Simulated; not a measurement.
# GaN: two normal modes frozen in

How does the energy of GaN (F-43m, No. 216; 2 atoms in the cell) change over two coordinates at once? A grid of runs gives the map.

Computed with an electronic-structure code (DFT PBEsol, scalar-relativistic, plane waves, PAW, unless a step's input says otherwise).

1 further run of the same task is left out (set aside as unsound or not needed).

### 1 The structure to begin with

Symmetry: F-43m, No. 216, cubic system. The conventional cell has a = 4.507 Å, b = 4.507 Å, c = 4.507 Å, α = 90.00°, β = 90.00°, γ = 90.00°. Ga (site symmetry -43m) has 4 N at 1.95 Å as nearest neighbours. Around N (site symmetry -43m) lie 4 Ga at 1.95 Å.

Coordinates:

```cif
data_structure
_symmetry_space_group_name_H-M 'P 1'
_symmetry_Int_Tables_number 1
_cell_length_a 3.1869
_cell_length_b 3.1869
_cell_length_c 3.1869
_cell_angle_alpha 60.000
_cell_angle_beta 60.000
_cell_angle_gamma 60.000
_cell_volume 22.89
loop_
_atom_site_label
_atom_site_type_symbol
_atom_site_fract_x
_atom_site_fract_y
_atom_site_fract_z
_atom_site_occupancy
Ga1 Ga 0.00000 0.00000 0.00000 1
N1 N 0.75000 0.75000 0.75000 1
```

Source of the structure: the Materials Project (structure only).

### 2 Probe: one point at the start

Contents of input.yaml:

```yaml
crystal:
  lattice:
    - [0.0, 2.2535006075, 2.2535006075]
    - [2.2535006075, 0.0, 2.2535006075]
    - [2.2535006075, 2.2535006075, 0.0]
  atoms:
    - { symbol: Ga, position: [0.0, 0.0, 0.0] }
    - { symbol: "N", position: [0.75, 0.75, 0.75] }
basis:
  ecutwfc: 520.0
kpoints:
  mp_grid: { grid: [8, 8, 8] }
hamiltonian:
  xc: pbesol
  pseudopotentials: { kind: paw }
scf:
  occupations: { method: gaussian, width: 0.1 }
output:
  forces: true
  stress: true
  eigenvalues: true
```

The run is started by

```sh
dft run input.yaml --threads 1 --pin off --max-ram 2048MiB --backend cpu --events-out ev --progress --plain --runs-dir out
```

The log of the run, cut to the lines that bear on the results:

```text
Warning: RAYON_NUM_THREADS=1 ignored (pool sized by the plan → 1); use --threads N
[...]
Pseudopotentials: kind: paw
Pseudopotential: Ga, paw, valence charge 13, recommended cutoff 420 eV (normal), Ga.paw
Pseudopotential: N, paw, valence charge 5, recommended cutoff 420 eV (normal), N.paw
Functional definition: PBEsol
[...]
Crystal: 2 atoms, lattice volume = 22.888 Å³
Basis set: ecut = 520 eV, 609 PW (Γ), exchange–correlation on 48×48×48 points (8 copies of the dense FFT grid, shifted against one another)
Bands: 13, of which v1, the nominal top of the filled ones, is band 9 counted from 1 (8 counted from 0)
Symmetry: 24 space group operations
Space group: F-43m (ITA 216), of the structure as read, at distance tolerance 2.8e-5 Å
[...]
SCF converged after 6 iterations
Free energy (F): -4122.841029 eV
[...]
E sigma→0 (E₀):  -4122.841029 eV
Fermi energy:    10.345471 eV
[...]
--- Forces (eV/Å), atoms counted from 1 ---
  atom   1  Ga    -0.00000000     0.00000000     0.00000000
  atom   2  N      0.00000000    -0.00000000    -0.00000000
[...]
--- Stress (GPa, compression-positive) ---
       -1.132374      -0.000000      -0.000000
        0.000000      -1.132374       0.000000
       -0.000000       0.000000      -1.132374
  P = ⅓ Tr σ = -1.1324 GPa (-11.324 kbar)
--- Band table (eV; the first three rows and the last of 29) ---
  k-point 0: bands = ["-6.4150", "-3.9742", "-3.9742", "-3.9742", "-3.6543", "-3.6543", "9.5091", "9.5091", "9.5091", "11.1753", "19.7108", "19.7108", "19.7108"]
[...]
```

It took 2.4 s on 1 thread of Arm Neoverse N1, shared host; peak memory 0.27 GiB.

Read-out: pressure -1.1 GPa, largest force 0.00 eV/Å, gap on this mesh 1.67 eV. By this gap the next run takes a mesh of 10×10×10 and a smearing of 0.02 eV.

### 3 Relaxing cell and atoms

input.yaml: that of step 2 with these lines changed.

```diff
@@ -11,3 +11,3 @@
 kpoints:
-  mp_grid: { grid: [8, 8, 8] }
+  mp_grid: { grid: [10, 10, 10] }
 hamiltonian:
@@ -16,3 +16,3 @@
 scf:
-  occupations: { method: gaussian, width: 0.1 }
+  occupations: { method: gaussian, width: 0.02 }
 output:
@@ -21 +21,10 @@
   eigenvalues: true
+  write_density: true
+  write_potential: true
+  elf: true
+  volumetric_format: npy
+relax:
+  adjacent_minimum: "off"
+  f_tol: 0.005
+  max_steps: 80
+  cell: { stress_tol: 0.05 }
```

The run is started by

```sh
dft run input.yaml --threads 1 --pin off --max-ram 2048MiB --backend cpu --events-out ev --progress --plain --runs-dir out
```

The log of the run:

```text
Warning: RAYON_NUM_THREADS=1 ignored (pool sized by the plan → 1); use --threads N
Engine: dft, aarch64-unknown-linux-gnu
[... 4 set-up lines as earlier in the session ...]
  exchange = pbesol_x
  correlation = pbesol_c
Crystal: 2 atoms, lattice volume = 22.888 Å³
Basis set: ecut = 520 eV, 609 PW (Γ), exchange–correlation on 48×48×48 points (8 copies of the dense FFT grid, shifted against one another)
Bands: 13, of which v1, the nominal top of the filled ones, is band 9 counted from 1 (8 counted from 0)
[... 2 set-up lines as earlier in the session ...]
k-points: 47 of 1000 (time reversal used)
Non-local potential: Ga, projectors of the file, l = 0: 2, l = 1: 2, l = 2: 3, l = 3: 1
Non-local potential: N, projectors of the file, l = 0: 2, l = 1: 2, l = 2: 1
PAW form: soft (Blöchl's): semilocal exchange-correlation on the pseudo side does not see the compensation charge
PAW frozen core: Ga, regenerated for the run's functional, and the local potential with it (the file was generated under x = pbe(κ = 0.804, μ = 0.2195149727645171), c = pbe(β = 0.06672455060314922))
PAW frozen core: N, regenerated for the run's functional, and the local potential with it (the file was generated under x = pbe(κ = 0.804, μ = 0.2195149727645171), c = pbe(β = 0.06672455060314922))
PAW one-centre angular grid: Ga, 590 points (default); XC on 64 Gauss nodes
PAW one-centre angular grid: N, 110 points (default); XC on 64 Gauss nodes
Initial density: superposition of atomic densities (neutral atoms: chi_scale 0, normalization atom), corrected by the library's trained network
Initial wavefunctions: pseudopotential atomic-orbital guess
Functional: x = pbesol(κ = 0.804, μ = 0.12345679012345678), c = pbesol(β = 0.046)
SCF iter   1: F=—  HF=-4122.851018 eV  |F-HF|=—  |Δ(HF+E_count)|=         —  Δρ=1.20e-2  dr2=3.29e-2  ethr=1.77e-3  ⟨swp⟩=4.9  Hψ=3419  notcnv=0
preconditioner: auto → none  [insulator: Δε(μ)=1.572 eV  Ē_g=18.624 eV  σ=0.020 eV  W_gap=1.00  n_scr=8 (ndim 8)  ℏωp=32.9 eV  f_vac=0.001  D(μ)=0.00/eV (n_scr^D=0)  ε∞_Penn≈4.1]
SCF iter   2: F=—  HF=-4122.842671 eV  |F-HF|=—  |Δ(HF+E_count)|=   8.35e-3  Δρ=4.05e-3  dr2=4.32e-3  ethr=1.83e-4  ⟨swp⟩=2.0  Hψ=1171  notcnv=0
SCF iter   3: F=—  HF=-4122.841604 eV  |F-HF|=—  |Δ(HF+E_count)|=   1.07e-3  Δρ=1.06e-3  dr2=1.09e-4  ethr=2.40e-5  ⟨swp⟩=2.8  Hψ=1170  notcnv=0
SCF iter   4: F=—  HF=-4122.841500 eV  |F-HF|=—  |Δ(HF+E_count)|=   1.04e-4  Δρ=3.36e-4  dr2=8.31e-6  ethr=6.05e-7  ⟨swp⟩=2.0  Hψ=1063  notcnv=0
SCF iter   5: F=—  HF=-4122.841502 eV  |F-HF|=—  |Δ(HF+E_count)|=   2.17e-6  Δρ=3.19e-5  dr2=1.61e-7  ethr=4.62e-8  ⟨swp⟩=2.0  Hψ=1034  notcnv=0
SCF iter   6: F=-4122.841502 eV  HF=-4122.841502 eV  |F-HF|=7.20e-10  |Δ(HF+E_count)|=   4.75e-8  Δρ=3.60e-6  dr2=1.11e-9  ethr=5.56e-10  ⟨swp⟩=8.1  Hψ=3768  notcnv=0
SCF 1 converged in 6 iterations: F = -4122.841502 eV  dr2 = 1.11e-9
relax step   1: F+E_penalty+E_count = -4122.84150169 eV  Δ(F+E_penalty+E_count) = +0.000e0 eV  max|allowed force component| = 2.220e-16 eV/Å  Δτ_max = 0.0000 Å  P = -1.123 GPa  Ω = 22.888 Å³  (6 SCF iters, dr2 threshold 1.00e-7 eV, accepted)
Crystal: 2 atoms, lattice volume = 22.807 Å³
Initial density: handed on by an earlier stage of this run
Initial wavefunctions: those handed on with the density
iter 1 solved again at ethr=6.39e-7 eV; its pass at ethr=3.10e-3 eV (dr2=1.15e-4 eV) is discarded
SCF iter   1: F=—  HF=-4122.841936 eV  |F-HF|=—  |Δ(HF+E_count)|=         —  Δρ=6.67e-4  dr2=1.15e-4  ethr=6.39e-7  ⟨swp⟩=1.6  Hψ=3533  notcnv=0
preconditioner: auto → none  [insulator: Δε(μ)=1.694 eV  Ē_g=18.685 eV  σ=0.020 eV  W_gap=1.00  n_scr=8 (ndim 8)  ℏωp=33.0 eV  f_vac=0.000  D(μ)=0.00/eV (n_scr^D=0)  ε∞_Penn≈4.1]
SCF iter   2: F=—  HF=-4122.841912 eV  |F-HF|=—  |Δ(HF+E_count)|=   2.41e-5  Δρ=2.27e-4  dr2=1.51e-5  ethr=6.37e-7  ⟨swp⟩=1.8  Hψ=787  notcnv=0
SCF iter   3: F=—  HF=-4122.841909 eV  |F-HF|=—  |Δ(HF+E_count)|=   3.14e-6  Δρ=4.89e-5  dr2=2.89e-7  ethr=8.41e-8  ⟨swp⟩=2.4  Hψ=863  notcnv=0
iter 4 did not close the SCF: its close was put off for the readings that it lacked (scf_convergence_deferred on its scf_iter line)
SCF iter   4: F=-4122.841909 eV  HF=-4122.841909 eV  |F-HF|=4.82e-9  |Δ(HF+E_count)|=   2.35e-7  Δρ=1.84e-5  dr2=3.72e-8  ethr=1.60e-9  ⟨swp⟩=2.1  Hψ=1013  notcnv=0
iter 5 did not close the SCF: its close was put off for the readings that it lacked (scf_convergence_deferred on its scf_iter line)
SCF iter   5: F=-4122.841909 eV  HF=-4122.841909 eV  |F-HF|=9.09e-12  |Δ(HF+E_count)|=   1.10e-8  Δρ=2.00e-6  dr2=4.92e-10  ethr=2.07e-10  ⟨swp⟩=2.1  Hψ=977  notcnv=0
SCF iter   6: F=-4122.841909 eV  HF=-4122.841909 eV  |F-HF|=1.82e-12  |Δ(HF+E_count)|=  2.62e-10  Δρ=1.57e-7  dr2=2.64e-12  ethr=2.73e-12  ⟨swp⟩=4.0  Hψ=2996  notcnv=0
SCF 2 converged in 6 iterations: F = -4122.841909 eV  dr2 = 2.64e-12
relax step   2: F+E_penalty+E_count = -4122.84190903 eV  Δ(F+E_penalty+E_count) = -4.073e-4 eV  max|allowed force component| = 4.163e-17 eV/Å  Δτ_max = 0.0000 Å  P = -0.466 GPa  Ω = 22.807 Å³  energy of the carried Pulay correction = +5.009e-6 eV  (6 SCF iters, dr2 threshold 2.00e-7 eV, accepted)
Crystal: 2 atoms, lattice volume = 22.750 Å³
iter 1 solved again at ethr=3.21e-7 eV; its pass at ethr=3.10e-3 eV (dr2=5.78e-5 eV) is discarded
SCF iter   1: F=—  HF=-4122.842007 eV  |F-HF|=—  |Δ(HF+E_count)|=         —  Δρ=4.74e-4  dr2=5.76e-5  ethr=3.21e-7  ⟨swp⟩=1.6  Hψ=3529  notcnv=0
preconditioner: auto → none  [insulator: Δε(μ)=1.709 eV  Ē_g=18.704 eV  σ=0.020 eV  W_gap=1.00  n_scr=8 (ndim 8)  ℏωp=33.0 eV  f_vac=0.000  D(μ)=0.00/eV (n_scr^D=0)  ε∞_Penn≈4.1]
SCF iter   2: F=—  HF=-4122.841997 eV  |F-HF|=—  |Δ(HF+E_count)|=   1.08e-5  Δρ=1.61e-4  dr2=7.59e-6  ethr=3.20e-7  ⟨swp⟩=1.8  Hψ=788  notcnv=0
SCF iter   3: F=—  HF=-4122.841995 eV  |F-HF|=—  |Δ(HF+E_count)|=   1.57e-6  Δρ=3.46e-5  dr2=1.44e-7  ethr=4.22e-8  ⟨swp⟩=2.4  Hψ=857  notcnv=0
iter 4 did not close the SCF: its close was put off for the readings that it lacked (scf_convergence_deferred on its scf_iter line)
SCF iter   4: F=-4122.841995 eV  HF=-4122.841995 eV  |F-HF|=2.44e-9  |Δ(HF+E_count)|=   1.15e-7  Δρ=1.30e-5  dr2=1.86e-8  ethr=7.99e-10  ⟨swp⟩=2.1  Hψ=1013  notcnv=0
iter 5 did not close the SCF: its close was put off for the readings that it lacked (scf_convergence_deferred on its scf_iter line)
SCF iter   5: F=-4122.841995 eV  HF=-4122.841995 eV  |F-HF|=1.00e-11  |Δ(HF+E_count)|=   5.42e-9  Δρ=1.46e-6  dr2=2.61e-10  ethr=1.03e-10  ⟨swp⟩=2.1  Hψ=989  notcnv=0
SCF iter   6: F=-4122.841995 eV  HF=-4122.841995 eV  |F-HF|=0.00e0  |Δ(HF+E_count)|=  1.34e-10  Δρ=1.13e-7  dr2=1.37e-12  ethr=1.45e-12  ⟨swp⟩=4.0  Hψ=2940  notcnv=0
SCF 3 converged in 6 iterations: F = -4122.841995 eV  dr2 = 1.37e-12
relax step   3: F+E_penalty+E_count = -4122.84199499 eV  Δ(F+E_penalty+E_count) = -8.597e-5 eV  max|allowed force component| = 4.163e-17 eV/Å  Δτ_max = 0.0000 Å  P = +0.005 GPa  Ω = 22.750 Å³  energy of the carried Pulay correction = +8.550e-6 eV  (6 SCF iters, dr2 threshold 2.00e-7 eV, accepted)
Initial wavefunctions: pseudopotential atomic-orbital guess (no wavefunctions were taken with the density)
iter 1 solved again at ethr=2.99e-8 eV; its pass at ethr=3.10e-3 eV (dr2=5.38e-6 eV) is discarded
SCF iter   1: F=—  HF=-4122.841981 eV  |F-HF|=—  |Δ(HF+E_count)|=         —  Δρ=5.03e-6  dr2=1.58e-9  ethr=2.99e-8  ⟨swp⟩=3.0  Hψ=5137  notcnv=0
preconditioner: auto → none  [insulator: Δε(μ)=1.705 eV  Ē_g=18.704 eV  σ=0.020 eV  W_gap=1.00  n_scr=8 (ndim 8)  ℏωp=33.0 eV  f_vac=0.000  D(μ)=0.00/eV (n_scr^D=0)  ε∞_Penn≈4.1]
SCF iter   2: F=—  HF=-4122.841984 eV  |F-HF|=—  |Δ(HF+E_count)|=   3.44e-6  Δρ=3.10e-6  dr2=7.03e-10  ethr=8.75e-12  ⟨swp⟩=2.0  Hψ=1021  notcnv=0
SCF iter   3: F=—  HF=-4122.841984 eV  |F-HF|=—  |Δ(HF+E_count)|=  2.77e-10  Δρ=5.25e-7  dr2=4.10e-11  ethr=3.91e-12  ⟨swp⟩=2.0  Hψ=908  notcnv=0
iter 4 did not close the SCF: its close was put off for the readings that it lacked (scf_convergence_deferred on its scf_iter line)
SCF iter   4: F=-4122.841984 eV  HF=-4122.841984 eV  |F-HF|=0.00e0  |Δ(HF+E_count)|=  7.46e-11  Δρ=1.25e-7  dr2=1.13e-12  ethr=1.00e-12  ⟨swp⟩=2.2  Hψ=969  notcnv=0
iter 5 did not close the SCF: its close was put off for the readings that it lacked (scf_convergence_deferred on its scf_iter line)
SCF iter   5: F=-4122.841984 eV  HF=-4122.841984 eV  |F-HF|=9.09e-13  |Δ(HF+E_count)|=  1.82e-12  Δρ=1.79e-8  dr2=3.90e-14  ethr=1.00e-12  ⟨swp⟩=1.0  Hψ=611  notcnv=0
iter 6 did not close the SCF: its close was put off for the readings that it lacked (scf_convergence_deferred on its scf_iter line)
SCF iter   6: F=-4122.841984 eV  HF=-4122.841984 eV  |F-HF|=9.09e-13  |Δ(HF+E_count)|=  2.73e-12  Δρ=2.26e-9  dr2=4.88e-16  ethr=1.00e-12  ⟨swp⟩=1.0  Hψ=611  notcnv=0
iter 7 did not close the SCF: its close was put off for the readings that it lacked (scf_convergence_deferred on its scf_iter line)
SCF iter   7: F=-4122.841984 eV  HF=-4122.841984 eV  |F-HF|=0.00e0  |Δ(HF+E_count)|=  1.82e-12  Δρ=3.53e-10  dr2=2.39e-17  ethr=1.00e-12  ⟨swp⟩=1.0  Hψ=611  notcnv=0
SCF iter   8: F=-4122.841984 eV  HF=-4122.841984 eV  |F-HF|=1.82e-12  |Δ(HF+E_count)|=  9.09e-13  Δρ=4.32e-11  dr2=2.86e-19  ethr=1.00e-12  ⟨swp⟩=1.6  Hψ=1458  notcnv=0
SCF 4 converged in 8 iterations: F = -4122.841984 eV  dr2 = 2.86e-19
relax step   4: F+E_penalty+E_count = -4122.84198407 eV  Δ(F+E_penalty+E_count) = +1.093e-5 eV  max|allowed force component| = 4.395e-17 eV/Å  Δτ_max = 0.0000 Å  P = +0.004 GPa  Ω = 22.750 Å³  stress off target by 4.33e-3 GPa  SCF on the basis re-selected at this cell (its energy is not comparable with the rows above)  (8 SCF iters)
basis re-selected at this cell: Δ(F+E_penalty+E_count) = +1.093e-5 eV, ΔP = -0.000 GPa vs the last step (what re-selecting the basis moved, of the pressure what is left beyond the Pulay correction that the steps carried, after the strain that the cell walked since its last selection, with what the two solves' SCF thresholds leave and, on support functions, any second-order correction that the steps lacked; it is no measure of the basis error at this ecutwfc). This SCF's stress stands 4.33e-3 GPa from its target on what of the cell is left free (relax.cell.stress_tol is 5.00e-2 GPa) and its largest allowed force component is 4.39e-17 eV/Å (relax.f_tol is 5.00e-3 eV/Å): within both
SCF converged after 8 iterations
Free energy (F): -4122.841984 eV
Harris-Foulkes:  -4122.841984 eV  (|F-HF|=1.82e-12)
Internal energy: -4122.841984 eV  (E = F + TS)
E sigma→0 (E₀):  -4122.841984 eV
Fermi energy:    10.453554 eV
--- Per-component energies (eV) ---
  E_band       = -6.782470
  E_kinetic    = 246.500523
  E_local      = -1945.413071  (includes V_loc(G=0)·N_el)
  E_nonlocal   = 475.855395
  E_hartree    = 893.792095
  E_xc         = -127.663231
  E_vxc        = -133.823228  (∫ρ·V_xc dr)
  E_paw        = -2076.161634  (= ΣΔE_a)
  E_vpaw       = -437.486274  (= ΣTr[D̂ρ^β])
  E_aug_tail   = -0.000004  (compensation charges beyond the density's cutoff)
  E_ewald      = -1590.643132
  E_core_change = 0.891077  (= ΣΔE_core)
  E_smearing   = -0.000000  (= −TS)
  E_closure    = 0.000000  (closes the sum)
  Σ components = -4122.841984   (vs F -4122.841984, Δ=0.00e0)
--- Forces (eV/Å), atoms counted from 1 ---
  atom   1  Ga    -0.00000000    -0.00000000     0.00000000
  atom   2  N      0.00000000     0.00000000    -0.00000000
  max |Σ_I F_I| component: 1.39e-17 eV/Å
--- Stress (GPa, compression-positive) ---
        0.004333      -0.000000       0.000000
       -0.000000       0.004333       0.000000
        0.000000       0.000000       0.004333
  P = ⅓ Tr σ = 0.0043 GPa (0.043 kbar)
--- Band table (eV; the first three rows and the last of 47) ---
  k-point 0: bands = ["-6.3752", "-3.8880", "-3.8880", "-3.8880", "-3.5619", "-3.5619", "9.6010", "9.6010", "9.6010", "11.3059", "19.8408", "19.8408", "19.8408"]
  k-point 1: bands = ["-6.2626", "-3.8742", "-3.8742", "-3.8496", "-3.5633", "-3.5633", "8.4904", "9.4922", "9.4922", "12.1662", "19.3381", "20.0065", "20.0065"]
  k-point 2: bands = ["-5.9790", "-3.8420", "-3.8420", "-3.6866", "-3.5622", "-3.5622", "6.6617", "9.2251", "9.2251", "13.2396", "18.5570", "20.2704", "20.2704"]
  k-point 46: bands = ["-5.2755", "-3.7472", "-3.6994", "-3.5651", "-3.5349", "-1.5726", "3.7791", "5.9363", "5.9574", "15.3309", "17.8066", "20.2695", "20.6500"]
--- Relaxed structure (3 steps of the walk, 3 accepted, 1 SCFs on fresh bases) ---
  F+E_penalty+E_count = -4122.84198407 eV   max|allowed force component| = 4.395e-17 eV/Å   (the final SCF, on the basis selected at the relaxed cell)
  cell:  # Å, volume = 22.7495 Å³
    - [-3.4294242237027737e-34, 2.248955508090004, 2.248955508090004]
    - [2.248955508090004, 2.796085403051455e-33, 2.248955508090004]
    - [2.248955508090004, 2.248955508090004, 2.453142980681178e-33]
  atoms:
    - { symbol: Ga, position: [3.365141829022001e-34, -3.187091996798615e-34, -3.50758169480071e-34] }
    - { symbol: N, position: [0.75, 0.75, 0.75] }
```

It took 16 s on 1 thread of Arm Neoverse N1, shared host; peak memory 0.31 GiB.

Relaxation path:

```
step  energy from step 1 (eV/cell)  largest force component (eV/Å)  pressure (GPa)  volume (Å³)
   1                        0.0000                          0.0000           -1.12        22.89
   2                       -0.0004                          0.0000           -0.47        22.81
   3                       -0.0005                          0.0000            0.00        22.75
   4                       -0.0005                          0.0000            0.00        22.75
```

Step 1 is the start. Step 4 repeats the geometry before it on a plane-wave basis chosen anew for that cell, so its energy need not be comparable with the rows above.

Lengths and angles in the start's conventional setting:

|  | before | after | change |
| --- | --- | --- | --- |
| a (Å) | 4.507 | 4.498 | -0.2 % |
| b (Å) | 4.507 | 4.498 | -0.2 % |
| c (Å) | 4.507 | 4.498 | -0.2 % |
| volume (Å³/atom) | 11.44 | 11.37 | -0.6 % |
| shortest distance (Å) | 1.952 | 1.948 | -0.2 % |
| space group (0.01 Å) | F-43m | F-43m | same |

The run keeps the 24 symmetry operations of the start, so it could not have lowered the symmetry.

Axes a, b and c in the maps are those of this run's conventional cell (a, b, c = 4.498, 4.498, 4.498 Å).

Density in a lattice plane of the grid's cell (edges 4.50 and 4.50 Å, at 0.000 of the third edge), which holds Ga.

Values in e/Å³, 12 rows by 12 columns:
```
13.08  3.90  0.63  0.23  0.12  0.07  0.05  0.07  0.12  0.23  0.62  3.90
 0.96  0.63  0.37  0.25  0.18  0.12  0.10  0.12  0.17  0.26  0.36  0.62
 0.23  0.23  0.25  0.27  0.25  0.23  0.23  0.23  0.26  0.27  0.26  0.23
 0.10  0.12  0.18  0.25  0.37  0.63  0.96  0.62  0.36  0.26  0.17  0.12
 0.05  0.07  0.12  0.23  0.63  3.90 13.08  3.90  0.62  0.23  0.12  0.07
 0.04  0.05  0.10  0.23  0.96 13.08 52.62 13.08  0.96  0.23  0.10  0.05
 0.05  0.07  0.12  0.23  0.62  3.90 13.08  3.90  0.63  0.23  0.12  0.07
 0.10  0.12  0.17  0.26  0.36  0.62  0.96  0.63  0.37  0.25  0.18  0.12
 0.23  0.23  0.26  0.27  0.26  0.23  0.23  0.23  0.25  0.27  0.25  0.23
 0.96  0.62  0.36  0.26  0.17  0.12  0.10  0.12  0.18  0.25  0.37  0.63
13.08  3.90  0.62  0.23  0.12  0.07  0.05  0.07  0.12  0.23  0.63  3.90
52.62 13.08  0.96  0.23  0.10  0.05  0.04  0.05  0.10  0.23  0.96 13.08
```
Columns run along the first of these edges and rows up along the second, over one cell in 12 and 12 even steps from the bottom left corner. Atoms in the plane (fractional): Ga at (0.00, 0.00), Ga at (0.50, 0.50).

ELF in the same plane.

Ten even steps from ' ' (0.01) to '@' (0.48):
```
      ::------::....          ....::------::    
  ..::--========--::..      ..::--========--::..
----====++**##**++--::......::--++**##**++==----
--====++**%%@@%%##++--::::::--++##%%@@%%**++====
----==**##@@@@@@##**==------==++##@@@@@@##**==--
::::--++##%%@@%%**++====--====++**%%@@%%##++--::
....::--++**##**++====------====++**##**++--::..
    ..::--========--::..  ..::--========--::..  
      ....::------::          ::------::....    
        ..::------::  ..##..  ::------::..      
      ....::------::          ::------::....    
    ..::--========--::..  ..::--========--::..  
....::--++**##**++==--------====++**##**++--::..
::::--++##%%@@%%**++====--====++**%%@@%%##++--::
----==++##@@@@@@##**==------==**##@@@@@@##**==--
--====++**%%@@%%##++--::::::--++##%%@@%%**++====
----====++**##**++--::......::--++**##**++====--
  ..::--========--::..      ..::--========--::..
      ::------::....          ....::------::    
##..  ::------::..              ..::------::  ..
```
Columns run along the first of these edges and rows up along the second, over one cell in 24 and 20 even steps from the bottom left corner. Atoms in the plane (fractional): Ga at (0.00, 0.00), Ga at (0.50, 0.50).

Both are smooth fields of the valence electrons: close to the nuclei they are not physical.

The highest ELF values outside the cores: 0.85 on the N–Ga line, 0.7 Å from N.

### 4 The zero of the map

Contents of input.yaml:

```yaml
crystal:
  lattice:
    - [0.0, 2.2489555081, 2.2489555081]
    - [2.2489555081, 0.0, 2.2489555081]
    - [2.2489555081, 2.2489555081, 0.0]
  atoms:
    - { symbol: Ga, position: [0.0, 0.0, 0.0] }
    - { symbol: "N", position: [0.75, 0.75, 0.75] }
basis:
  ecutwfc: 520.0
kpoints:
  mp_grid: { grid: [10, 10, 10] }
hamiltonian:
  xc: pbesol
  pseudopotentials: { kind: paw }
scf:
  occupations: { method: gaussian, width: 0.05 }
output:
  forces: true
  stress: true
  eigenvalues: true
```

The run is started by

```sh
dft run input.yaml --threads 1 --pin off --max-ram 2048MiB --backend cpu --events-out ev --progress --plain --runs-dir out
```

The log of the run, cut to the lines that bear on the results:

```text
Warning: RAYON_NUM_THREADS=1 ignored (pool sized by the plan → 1); use --threads N
[...]
[... 4 set-up lines as earlier in the session ...]
[...]
Crystal: 2 atoms, lattice volume = 22.750 Å³
[...]
  atom   1  Ga    -0.00000000     0.00000000    -0.00000000
  atom   2  N      0.00000000     0.00000000     0.00000000
[...]
--- Stress (GPa, compression-positive) ---
        0.004219       0.000000       0.000000
       -0.000000       0.004219       0.000000
       -0.000000       0.000000       0.004219
  P = ⅓ Tr σ = 0.0042 GPa (0.042 kbar)
--- Band table (eV; the first three rows and the last of 47) ---
  k-point 0: bands = ["-6.3752", "-3.8881", "-3.8881", "-3.8881", "-3.5619", "-3.5619", "9.6010", "9.6010", "9.6010", "11.3059", "19.8408", "19.8408", "19.8408"]
[...]
```

Run time: 3.4 s. Hardware: 1 thread of Arm Neoverse N1, shared host; peak memory 0.29 GiB.

[end of part 1 of 3]
